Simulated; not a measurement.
# An interface of Ru on Si

This session takes Si and sets out to strain Ru to the base's plane, then build the interface, and read its line-up and energy.

Program: an electronic-structure code. Level of theory: DFT PBE, scalar-relativistic, plane waves, PAW. These are calculated values, not measurements.

1 further run of the same task is left out (set aside as unsound or not needed).

## Step 1: The system as given

The structure is cubic, space group Fd-3m (No. 227). The conventional cell has a = 5.470 Å, b = 5.470 Å, c = 5.470 Å, α = 90.00°, β = 90.00°, γ = 90.00°. Around Si (site symmetry -43m) lie 4 Si at 2.37 Å.

As a file:

```
Si
1.0
     0.00000    2.73488    2.73488
     2.73488    0.00000    2.73488
     2.73488    2.73488    0.00000
Si
2
Cartesian
  2.7349 2.7349 2.7349
  4.1023 4.1023 4.1023
```

It is the result of an earlier relaxation at this level (volume 20.46 Å³/atom; gap on the mesh: 0.62 eV).

## Step 2: The film's bulk: Ru

Relaxed beforehand at this level: -5878.6878 eV/atom, gap on the mesh none (metal).

```
Ru
1.0
     2.72003    0.00000    0.00000
    -1.36001    2.35561    0.00000
     0.00000    0.00000    4.29677
Ru
2
Direct
  0.33333 0.66667 0.25000
  0.66667 0.33333 0.75000
```

## Step 3: Ru strained to the base's plane

The (100) plane of Ru is fitted to the (100) plane of Si, a strain of +0.5 % along x and -4.5 % along y; the third vector and the atoms relax.

input.yaml reads:

```yaml
crystal:
  lattice:
    - [5.469762429, 0.0, 0.0]
    - [-2.7348812145, 8.2046436436, 0.0]
    - [-1.3674406073, 0.0, 2.4140797028]
  atoms:
    - { symbol: Ru, position: [0.3958333333, 0.125, 0.3333333333] }
    - { symbol: Ru, position: [0.6458333333, 0.625, 0.3333333333] }
    - { symbol: Ru, position: [0.8958333333, 0.125, 0.3333333333] }
    - { symbol: Ru, position: [0.1458333333, 0.625, 0.3333333333] }
    - { symbol: Ru, position: [0.3541666667, 0.375, 0.6666666667] }
    - { symbol: Ru, position: [0.6041666667, 0.875, 0.6666666667] }
    - { symbol: Ru, position: [0.8541666667, 0.375, 0.6666666667] }
    - { symbol: Ru, position: [0.1041666667, 0.875, 0.6666666667] }
basis:
  ecutwfc: 420
kpoints:
  mp_grid: { grid: [7, 5, 14] }
hamiltonian:
  xc: pbe
scf:
  occupations: { method: gaussian, width: 0.1 }
output:
  forces: true
  stress: true
  eigenvalues: true
relax:
  adjacent_minimum: "off"
  f_tol: 0.01
  max_steps: 50
  cell: { fix: [a, b, gamma], stress_tol: 0.1 }
```

The run is started by

```
> dft run input.yaml --threads 8 --pin off --max-ram 20480MiB --backend cpu --events-out ev --progress --plain --runs-dir out
```

Standard output:

```text
Warning: crystal.symmetry: narrowed to the stabiliser of the k-point mesh — unitary ops 16 → 8; excluded 8 operations that carry a point of the 7×5×14 mesh (shift [0, 0, 0]) off the mesh (the run samples exactly the mesh kpoints.mp_grid names, as under crystal.symmetry.detect: false, and its converged state has the mesh's symmetry, not the crystal's; ε∞, the Born charges and the force constants of a linear response (`dielectric:` by the response, `phonons.method: dfpt`) are averaged over those of the crystal's operations that the state keeps within a tolerance, where `mesh_tensors`, `unaveraged_element` or `gamma_mean_max_change_ev_ang2` stands beside them; a row that `dielectric.field_direction` solves alone is averaged likewise, with nothing beside; a Γ-centred mesh of equal divisions is mapped onto itself by every operation and keeps the whole group, as does a half-shifted one under kpoints.further_shifts: images)
Warning: RAYON_NUM_THREADS=8 ignored (pool sized by the plan → 8); use --threads N
Engine: dft, x86_64-unknown-linux-gnu
Pseudopotentials: kind: paw
Pseudopotential: Ru, paw, valence charge 16, recommended cutoff 420 eV (normal), Ru.paw
Functional definition: PBE
  parameter kappa = 0.804
  parameter beta = 0.06672455060314922
  exchange = pbe_x(kappa = kappa, mu = beta*pi^2/3)
  correlation = pbe_c(beta = beta)
Crystal: 8 atoms, lattice volume = 108.338 Å³
Basis set: ecut = 420 eV, 2115 PW (Γ), exchange–correlation on 80×120×40 points (8 copies of the dense FFT grid, shifted against one another)
Bands: 77, of which v1, the nominal top of the filled ones, is band 64 counted from 1 (63 counted from 0)
Symmetry: 8 space group operations
k-points: 246 of 490
Non-local potential: Ru, projectors of the file, l = 0: 3, l = 1: 2, l = 2: 2, l = 3: 1
PAW form: soft (Blöchl's): semilocal exchange-correlation on the pseudo side does not see the compensation charge
PAW one-centre angular grid: Ru, 590 points (default); XC on 64 Gauss nodes
Initial density: superposition of atomic densities (neutral atoms: chi_scale 0, normalization atom), corrected by the library's trained network
Initial wavefunctions: pseudopotential atomic-orbital guess
Functional: x = pbe(κ = 0.804, μ = 0.2195149727645171), c = pbe(β = 0.06672455060314922)
SCF iter   1: F=—  HF=-47029.048524 eV  |F-HF|=—  |Δ(HF+E_count)|=         —  Δρ=7.43e-3  dr2=1.40e-2  ethr=1.77e-3  ⟨swp⟩=5.1  Hψ=58978  notcnv=0
preconditioner: auto → Kerker (q_TF=auto, 2.805 Å⁻¹)  [metal: Δε(μ)=0.006 eV  Ē_g=4.972 eV  σ=0.100 eV  W_gap=0.03  n_scr=44 (ndim 8)  ℏωp=28.5 eV  f_vac=0.000  D(μ)=7.99/eV (n_scr^D=94)]
SCF iter   2: F=—  HF=-47029.060139 eV  |F-HF|=—  |Δ(HF+E_count)|=   1.16e-2  Δρ=4.31e-3  dr2=4.80e-3  ethr=1.09e-5  ⟨swp⟩=2.0  Hψ=34711  notcnv=0
SCF iter   3: F=—  HF=-47029.064514 eV  |F-HF|=—  |Δ(HF+E_count)|=   4.38e-3  Δρ=3.41e-4  dr2=8.38e-5  ethr=3.75e-6  ⟨swp⟩=2.0  Hψ=25344  notcnv=0
SCF iter   4: F=—  HF=-47029.064454 eV  |F-HF|=—  |Δ(HF+E_count)|=   6.02e-5  Δρ=7.78e-5  dr2=5.15e-6  ethr=6.55e-8  ⟨swp⟩=2.0  Hψ=33702  notcnv=0
SCF iter   5: F=—  HF=-47029.064453 eV  |F-HF|=—  |Δ(HF+E_count)|=   7.72e-7  Δρ=2.41e-5  dr2=5.46e-7  ethr=4.02e-9  ⟨swp⟩=2.1  Hψ=23787  notcnv=0
SCF iter   6: F=-47029.064453 eV  HF=-47029.064453 eV  |F-HF|=3.28e-9  |Δ(HF+E_count)|=   1.10e-7  Δρ=4.66e-6  dr2=1.73e-8  ethr=7.81e-11  ⟨swp⟩=7.1  Hψ=67355  notcnv=0
SCF 1 converged in 6 iterations: F = -47029.064453 eV  dr2 = 1.73e-8
relax step   1: F+E_penalty+E_count = -47029.06445313 eV  Δ(F+E_penalty+E_count) = +0.000e0 eV  max|allowed force component| = 6.193e-2 eV/Å  Δτ_max = 0.0000 Å  P = +7.720 GPa  Ω = 108.338 Å³  fix = [a, b, gamma]  reactions: a +2.331, b +25.564 GPa; gamma -8.569 GPa/rad  (6 SCF iters, dr2 threshold 1.00e-7 eV, accepted)
Crystal: 8 atoms, lattice volume = 106.294 Å³
Basis set: ecut = 420 eV, 2061 PW (Γ), exchange–correlation on 80×120×40 points (8 copies of the dense FFT grid, shifted against one another)
Initial density: handed on by an earlier stage of this run
Initial wavefunctions: those handed on with the density
iter 1 solved again at ethr=2.94e-6 eV; its pass at ethr=3.10e-3 eV (dr2=3.76e-3 eV) is discarded
SCF iter   1: F=—  HF=-47029.063057 eV  |F-HF|=—  |Δ(HF+E_count)|=         —  Δρ=2.23e-3  dr2=3.55e-3  ethr=2.94e-6  ⟨swp⟩=2.0  Hψ=89858  notcnv=0
preconditioner: auto → Kerker (q_TF=auto, 2.814 Å⁻¹)  [metal: Δε(μ)=0.002 eV  Ē_g=5.102 eV  σ=0.100 eV  W_gap=0.01  n_scr=44 (ndim 8)  ℏωp=28.8 eV  f_vac=0.000  D(μ)=7.82/eV (n_scr^D=90)]
SCF iter   2: F=—  HF=-47029.062565 eV  |F-HF|=—  |Δ(HF+E_count)|=   4.92e-4  Δρ=1.30e-3  dr2=1.14e-3  ethr=2.78e-6  ⟨swp⟩=1.1  Hψ=18956  notcnv=0
SCF iter   3: F=—  HF=-47029.062414 eV  |F-HF|=—  |Δ(HF+E_count)|=   1.51e-4  Δρ=1.96e-4  dr2=2.88e-5  ethr=8.87e-7  ⟨swp⟩=2.0  Hψ=25947  notcnv=0
SCF iter   4: F=—  HF=-47029.062370 eV  |F-HF|=—  |Δ(HF+E_count)|=   4.40e-5  Δρ=3.58e-5  dr2=6.36e-7  ethr=2.25e-8  ⟨swp⟩=2.0  Hψ=26080  notcnv=0
iter 5 did not close the SCF: its close was put off for the readings that it lacked (scf_convergence_deferred on its scf_iter line)
SCF iter   5: F=-47029.062370 eV  HF=-47029.062370 eV  |F-HF|=9.23e-9  |Δ(HF+E_count)|=   9.07e-8  Δρ=6.74e-6  dr2=3.43e-8  ethr=4.97e-10  ⟨swp⟩=2.3  Hψ=27788  notcnv=0
SCF iter   6: F=-47029.062370 eV  HF=-47029.062370 eV  |F-HF|=5.09e-10  |Δ(HF+E_count)|=   2.88e-9  Δρ=1.53e-6  dr2=2.12e-9  ethr=2.68e-11  ⟨swp⟩=2.0  Hψ=56300  notcnv=0
SCF 2 converged in 6 iterations: F = -47029.062370 eV  dr2 = 2.12e-9
relax step   2: F+E_penalty+E_count = -47029.06237035 eV  Δ(F+E_penalty+E_count) = +2.083e-3 eV  max|allowed force component| = 1.384e-2 eV/Å  Δτ_max = 0.0008 Å  P = +13.955 GPa  Ω = 106.294 Å³  energy of the carried Pulay correction = +1.000e-3 eV  fix = [a, b, gamma]  (6 SCF iters, dr2 threshold 8.00e-7 eV, rejected (line search))
Crystal: 8 atoms, lattice volume = 107.404 Å³
Basis set: ecut = 420 eV, 2089 PW (Γ), exchange–correlation on 80×120×40 points (8 copies of the dense FFT grid, shifted against one another)
iter 1 solved again at ethr=8.43e-7 eV; its pass at ethr=3.10e-3 eV (dr2=1.08e-3 eV) is discarded
SCF iter   1: F=—  HF=-47029.080234 eV  |F-HF|=—  |Δ(HF+E_count)|=         —  Δρ=1.21e-3  dr2=1.11e-3  ethr=8.43e-7  ⟨swp⟩=2.8  Hψ=89226  notcnv=0
preconditioner: auto → Kerker (q_TF=auto, 2.809 Å⁻¹)  [metal: Δε(μ)=0.002 eV  Ē_g=5.025 eV  σ=0.100 eV  W_gap=0.01  n_scr=44 (ndim 8)  ℏωp=28.7 eV  f_vac=0.000  D(μ)=7.95/eV (n_scr^D=90)]
SCF iter   2: F=—  HF=-47029.080074 eV  |F-HF|=—  |Δ(HF+E_count)|=   1.61e-4  Δρ=7.05e-4  dr2=3.64e-4  ethr=8.43e-7  ⟨swp⟩=1.0  Hψ=18953  notcnv=0
SCF iter   3: F=—  HF=-47029.080014 eV  |F-HF|=—  |Δ(HF+E_count)|=   5.92e-5  Δρ=1.06e-4  dr2=8.66e-6  ethr=2.84e-7  ⟨swp⟩=2.0  Hψ=26270  notcnv=0
SCF iter   4: F=—  HF=-47029.079975 eV  |F-HF|=—  |Δ(HF+E_count)|=   3.90e-5  Δρ=2.02e-5  dr2=1.98e-7  ethr=6.76e-9  ⟨swp⟩=2.0  Hψ=26445  notcnv=0
SCF iter   5: F=—  HF=-47029.079975 eV  |F-HF|=—  |Δ(HF+E_count)|=   2.51e-8  Δρ=4.22e-6  dr2=1.36e-8  ethr=1.55e-10  ⟨swp⟩=2.1  Hψ=32997  notcnv=0
SCF iter   6: F=—  HF=-47029.079975 eV  |F-HF|=—  |Δ(HF+E_count)|=   1.45e-9  Δρ=9.39e-7  dr2=7.61e-10  ethr=1.06e-11  ⟨swp⟩=2.0  Hψ=28800  notcnv=0
SCF iter   7: F=-47029.079975 eV  HF=-47029.079975 eV  |F-HF|=2.18e-11  |Δ(HF+E_count)|=  2.18e-11  Δρ=2.46e-7  dr2=4.39e-11  ethr=1.00e-12  ⟨swp⟩=4.0  Hψ=58911  notcnv=0
SCF 3 converged in 7 iterations: F = -47029.079975 eV  dr2 = 4.39e-11
relax step   3: F+E_penalty+E_count = -47029.07997531 eV  Δ(F+E_penalty+E_count) = -1.552e-2 eV  max|allowed force component| = 1.412e-2 eV/Å  Δτ_max = 0.0015 Å  P = +10.456 GPa  Ω = 107.404 Å³  energy of the carried Pulay correction = +4.545e-4 eV  fix = [a, b, gamma]  reactions: a +3.752, b +27.831 GPa; gamma -9.335 GPa/rad  (7 SCF iters, accepted)
[... 13 lines left out ...]
relax step   4: F+E_penalty+E_count = -47029.08005993 eV  Δ(F+E_penalty+E_count) = -8.461e-5 eV  max|allowed force component| = 2.879e-3 eV/Å  Δτ_max = 0.0007 Å  P = +10.538 GPa  Ω = 107.377 Å³  energy of the carried Pulay correction = +4.679e-4 eV  fix = [a, b, gamma]  reactions: a +3.767, b +27.898 GPa; gamma -9.358 GPa/rad  (6 SCF iters, dr2 threshold 1.17e-7 eV, accepted)
Initial wavefunctions: pseudopotential atomic-orbital guess (no wavefunctions were taken with the density)
iter 1 solved again at ethr=4.50e-8 eV; its pass at ethr=3.10e-3 eV (dr2=5.76e-5 eV) is discarded
SCF iter   1: F=—  HF=-47029.079637 eV  |F-HF|=—  |Δ(HF+E_count)|=         —  Δρ=3.42e-5  dr2=2.04e-7  ethr=4.50e-8  ⟨swp⟩=3.2  Hψ=112347  notcnv=0
preconditioner: auto → Kerker (q_TF=auto, 2.809 Å⁻¹)  [metal: Δε(μ)=0.001 eV  Ē_g=5.028 eV  σ=0.100 eV  W_gap=0.00  n_scr=44 (ndim 8)  ℏωp=28.7 eV  f_vac=0.000  D(μ)=7.92/eV (n_scr^D=90)]
SCF iter   2: F=—  HF=-47029.079599 eV  |F-HF|=—  |Δ(HF+E_count)|=   3.74e-5  Δρ=1.72e-5  dr2=4.73e-8  ethr=1.59e-10  ⟨swp⟩=2.1  Hψ=26682  notcnv=0
SCF iter   3: F=—  HF=-47029.079599 eV  |F-HF|=—  |Δ(HF+E_count)|=   2.06e-8  Δρ=1.71e-6  dr2=9.85e-10  ethr=3.70e-11  ⟨swp⟩=2.0  Hψ=34392  notcnv=0
iter 4 did not close the SCF: its close was put off for the readings that it lacked (scf_convergence_deferred on its scf_iter line)
SCF iter   4: F=-47029.079599 eV  HF=-47029.079599 eV  |F-HF|=4.37e-11  |Δ(HF+E_count)|=  2.04e-10  Δρ=2.86e-7  dr2=5.42e-11  ethr=1.00e-12  ⟨swp⟩=2.0  Hψ=26729  notcnv=0
iter 5 did not close the SCF: its close was put off for the readings that it lacked (scf_convergence_deferred on its scf_iter line)
SCF iter   5: F=-47029.079599 eV  HF=-47029.079599 eV  |F-HF|=0.00e0  |Δ(HF+E_count)|=  2.18e-11  Δρ=7.43e-8  dr2=3.20e-12  ethr=1.00e-12  ⟨swp⟩=1.0  Hψ=18942  notcnv=0
iter 6 did not close the SCF: its close was put off for the readings that it lacked (scf_convergence_deferred on its scf_iter line)
SCF iter   6: F=-47029.079599 eV  HF=-47029.079599 eV  |F-HF|=0.00e0  |Δ(HF+E_count)|=  7.28e-12  Δρ=1.06e-8  dr2=5.00e-14  ethr=1.00e-12  ⟨swp⟩=1.0  Hψ=18942  notcnv=0
iter 7 did not close the SCF: its close was put off for the readings that it lacked (scf_convergence_deferred on its scf_iter line)
SCF iter   7: F=-47029.079599 eV  HF=-47029.079599 eV  |F-HF|=0.00e0  |Δ(HF+E_count)|=    0.00e0  Δρ=3.45e-9  dr2=6.77e-15  ethr=1.00e-12  ⟨swp⟩=1.0  Hψ=18942  notcnv=0
SCF iter   8: F=-47029.079599 eV  HF=-47029.079599 eV  |F-HF|=1.46e-11  |Δ(HF+E_count)|=    0.00e0  Δρ=6.38e-10  dr2=2.23e-16  ethr=1.00e-12  ⟨swp⟩=2.0  Hψ=40731  notcnv=0
SCF 5 converged in 8 iterations: F = -47029.079599 eV  dr2 = 2.23e-16
relax step   5: F+E_penalty+E_count = -47029.07959936 eV  Δ(F+E_penalty+E_count) = +4.606e-4 eV  max|allowed force component| = 2.825e-3 eV/Å  Δτ_max = 0.0000 Å  P = +10.544 GPa  Ω = 107.377 Å³  fix = [a, b, gamma]  reactions: a +3.767, b +27.914 GPa; gamma -9.363 GPa/rad  stress off target by 4.79e-2 GPa on what of the cell is left free  SCF on the basis re-selected at this cell (its energy is not comparable with the rows above)  (8 SCF iters)
basis re-selected at this cell: Δ(F+E_penalty+E_count) = +4.606e-4 eV, ΔP = +0.006 GPa vs the last step (what re-selecting the basis moved, of the pressure what is left beyond the Pulay correction that the steps carried, after the strain that the cell walked since its last selection, with what the two solves' SCF thresholds leave and, on support functions, any second-order correction that the steps lacked; it is no measure of the basis error at this ecutwfc). This SCF's stress stands 4.79e-2 GPa from its target on what of the cell is left free (relax.cell.stress_tol is 1.00e-1 GPa) and its largest allowed force component is 2.83e-3 eV/Å (relax.f_tol is 1.00e-2 eV/Å): within both
SCF converged after 8 iterations
Free energy (F): -47029.079599 eV
Harris-Foulkes:  -47029.079599 eV  (|F-HF|=1.46e-11)
Internal energy: -47029.039985 eV  (E = F + TS)
E sigma→0 (E₀):  -47029.059792 eV
Entropy (-TS):   -0.039614 eV (-4.952 meV/atom)
Fermi energy:    23.884728 eV
--- Per-component energies (eV) ---
  E_band       = -387.248395
  E_kinetic    = 4121.290104
  E_local      = -9999.497106  (includes V_loc(G=0)·N_el)
  E_nonlocal   = 2744.602199
  E_hartree    = 3219.050510
  E_xc         = -1527.634596
  E_vxc        = -1918.252880  (∫ρ·V_xc dr)
  E_paw        = -27686.074157  (= ΣΔE_a)
  E_vpaw       = -1773.490281  (= ΣTr[D̂ρ^β])
  E_aug_tail   = -0.001450  (compensation charges beyond the density's cutoff)
  E_ewald      = -17900.775489
  E_smearing   = -0.039614  (= −TS)
  E_closure    = 0.000000  (closes the sum)
  Σ components = -47029.079599   (vs F -47029.079599, Δ=0.00e0)
--- Forces (eV/Å), atoms counted from 1 ---
  atom   1  Ru    -0.00000002    -0.00000001    -0.00282547
  atom   2  Ru    -0.00000002    -0.00000001    -0.00282547
  atom   3  Ru    -0.00000002    -0.00000001    -0.00282547
  atom   4  Ru    -0.00000002    -0.00000001    -0.00282547
  atom   5  Ru     0.00000002     0.00000001     0.00282547
  atom   6  Ru     0.00000002     0.00000001     0.00282547
  atom   7  Ru     0.00000002     0.00000001     0.00282547
  atom   8  Ru     0.00000002     0.00000001     0.00282547
  max |Σ_I F_I| component: 3.04e-18 eV/Å
--- Stress (GPa, compression-positive) ---
        3.749036       0.052626      -0.000000
        0.052626      27.931548      -0.000000
       -0.000000      -0.000000      -0.047912
  P = ⅓ Tr σ = 10.5442 GPa (105.442 kbar)
--- Band table (eV; the first three rows and the last of 246) ---
  k-point 0: bands = ["-49.3157", "-49.1839", "-49.1839", "-49.1248", "-49.1248", "-49.0635", "-49.0635", "-49.0495", "-19.9031", "-19.7255", "-19.7255", "-19.5197", "-19.5197", "-19.2550", "-19.2550", "-19.1185", "-19.1185", "-19.1025", "-19.1025", "-18.9334", "-18.9175", "-18.8434", "-18.8434", "-18.8315", "-18.8315", "-18.8144", "-18.8144", "-18.8006", "-18.8006", "-18.6941", "-18.6824", "-18.5705", "15.8146", "17.4858", "17.4913", "17.4913", "17.8840", "17.8840", "17.9189", "17.9189", "19.7247", "19.7247", "19.8364", "19.8364", "20.7324", "20.7324", "20.8743", "20.8743", "20.9193", "20.9193", "21.0453", "21.2331", "21.4401", "21.4401", "21.8943", "21.9516", "21.9656", "22.0248", "22.0493", "22.5278", "22.5278", "24.4565", "24.4565", "24.5257", "24.5257", "24.5541", "24.5541", "24.6856", "24.6856", "25.0505", "25.0639", "25.2873", "25.2873", "25.4592", "25.4592", "25.8823", "26.7787"]
  k-point 1: bands = ["-49.3087", "-49.1797", "-49.1797", "-49.1248", "-49.1248", "-49.0634", "-49.0634", "-49.0483", "-19.8849", "-19.7091", "-19.7091", "-19.5086", "-19.5086", "-19.2711", "-19.2711", "-19.1706", "-19.1706", "-19.0632", "-19.0632", "-18.9642", "-18.9294", "-18.8807", "-18.8807", "-18.8252", "-18.8252", "-18.8109", "-18.8109", "-18.8080", "-18.8080", "-18.7272", "-18.6851", "-18.5817", "15.9957", "17.5937", "17.5937", "17.6122", "18.0459", "18.0459", "18.0853", "18.0853", "19.6887", "19.6887", "19.9102", "19.9102", "20.4502", "20.4502", "20.7862", "20.7862", "20.7880", "20.9819", "20.9819", "21.3761", "21.4989", "21.4989", "21.7996", "21.8399", "21.9129", "22.1782", "22.1789", "22.5428", "22.5428", "23.8473", "23.8473", "24.0083", "24.4819", "24.4819", "24.5080", "24.5080", "24.6022", "24.6022", "25.1492", "25.2776", "25.2776", "25.5859", "25.5859", "27.0238", "27.0238"]
  k-point 2: bands = ["-49.2885", "-49.1679", "-49.1679", "-49.1250", "-49.1250", "-49.0633", "-49.0633", "-49.0452", "-19.8317", "-19.6648", "-19.6648", "-19.4893", "-19.4893", "-19.3227", "-19.3227", "-19.2232", "-19.2232", "-19.0507", "-19.0444", "-19.0444", "-18.9617", "-18.9260", "-18.9260", "-18.8483", "-18.8483", "-18.8286", "-18.8286", "-18.8187", "-18.8001", "-18.8001", "-18.6933", "-18.6150", "16.5067", "17.8886", "17.8886", "17.9329", "18.4450", "18.4450", "18.5459", "18.5459", "19.4769", "19.4769", "19.9882", "19.9882", "19.9905", "19.9905", "20.3288", "20.7426", "20.7426", "21.2667", "21.2831", "21.2831", "21.4466", "21.4466", "21.6313", "21.7029", "21.7930", "22.2855", "22.2855", "22.5523", "22.6161", "22.8816", "22.8816", "23.0872", "24.2129", "24.2129", "24.4724", "24.4724", "24.9089", "24.9089", "24.9970", "24.9970", "25.3552", "25.6573", "25.6573", "27.5642", "27.5642"]
  k-point 245: bands = ["-49.2678", "-49.1748", "-49.1724", "-49.1581", "-49.1531", "-49.0642", "-49.0617", "-49.0416", "-19.7783", "-19.6462", "-19.6445", "-19.3807", "-19.3616", "-19.3578", "-19.3456", "-19.1489", "-19.1356", "-19.1119", "-19.0583", "-19.0519", "-19.0332", "-18.8820", "-18.8787", "-18.8755", "-18.8467", "-18.8400", "-18.8297", "-18.8241", "-18.7489", "-18.7487", "-18.7225", "-18.6476", "16.9970", "17.9218", "17.9241", "18.2054", "18.6701", "18.6888", "18.7055", "18.7551", "19.4415", "19.4828", "19.8068", "19.8602", "20.0782", "20.2027", "20.2545", "20.7618", "21.0329", "21.0493", "21.2491", "21.2860", "21.2972", "21.5403", "21.5433", "21.5796", "21.5818", "21.7144", "22.1227", "22.7442", "22.7581", "22.7635", "22.7799", "23.0658", "23.5140", "23.5621", "24.2157", "24.2314", "24.3928", "24.4595", "24.5713", "24.5998", "25.2999", "25.4206", "25.4895", "25.6257", "25.6505"]
--- Relaxed structure (4 steps of the walk, 3 accepted, 1 SCFs on fresh bases) ---
  F+E_penalty+E_count = -47029.07959936 eV   max|allowed force component| = 2.825e-3 eV/Å   (the final SCF, on the basis selected at the relaxed cell)
  cell:  # Å, volume = 107.3768 Å³
    - [5.469762429, 2.0163470258738584e-113, 3.888364491185165e-9]
    - [-2.7348812145, 8.2046436436, -7.019678340331826e-10]
    - [-1.3674406055838704, 3.6550089531437463e-10, 2.3926662856041925]
  atoms:
    - { symbol: Ru, position: [0.3956031312089463, 0.12500000001965017, 0.33241252368120866] }
    - { symbol: Ru, position: [0.6456031312089464, 0.6250000000196502, 0.3324125236812086] }
    - { symbol: Ru, position: [0.8956031312089463, 0.12500000001965017, 0.3324125236812086] }
    - { symbol: Ru, position: [0.14560313120894647, 0.6250000000196502, 0.3324125236812086] }
    - { symbol: Ru, position: [0.3543968687910537, 0.3749999999803498, 0.6675874763187913] }
    - { symbol: Ru, position: [0.6043968687910537, 0.8749999999803496, 0.6675874763187913] }
    - { symbol: Ru, position: [0.8543968687910536, 0.3749999999803498, 0.6675874763187912] }
    - { symbol: Ru, position: [0.10439686879105364, 0.8749999999803496, 0.6675874763187912] }
```

Wall time 23 s (8 threads of AMD EPYC 9R45 (Zen 5), shared host); peak memory 1.8 GiB.

Step by step:

```
step  E - E(step 1) (eV/cell)  largest force component (eV/Å)  pressure (GPa)  volume (Å³)
   1                   0.0000                          0.0619            7.72       108.34
   2                   0.0021                          0.0138           13.95       106.29
   3                  -0.0155                          0.0141           10.46       107.40
   4                  -0.0156                          0.0029           10.54       107.38
   5                  -0.0151                          0.0028           10.54       107.38
```

Step 1 is the start. Step 5 repeats the geometry before it on a plane-wave basis chosen anew for that cell, so its energy need not be comparable with the rows above. Step 2 was tried and not accepted.

|  | before | after | change |
| --- | --- | --- | --- |
| a (Å) | 5.470 | 5.470 | 0.0 % |
| b (Å) | 8.648 | 8.648 | 0.0 % |
| c (Å) | 2.774 | 2.756 | -0.7 % |
| α (°) | 81.03 | 80.97 | -0.1 % |
| β (°) | 119.53 | 119.75 | +0.2 % |
| volume (Å³/atom) | 13.54 | 13.42 | -0.9 % |
| shortest distance (Å) | 2.593 | 2.592 | 0.0 % |
| space group (0.01 Å) | Cmcm | Cmcm | same |

Forces and stress were held to the start's 8 operations: a distortion of lower symmetry was not tested.

The pressure that remains comes from the held plane.

(Part 1 of 4 ends here.)
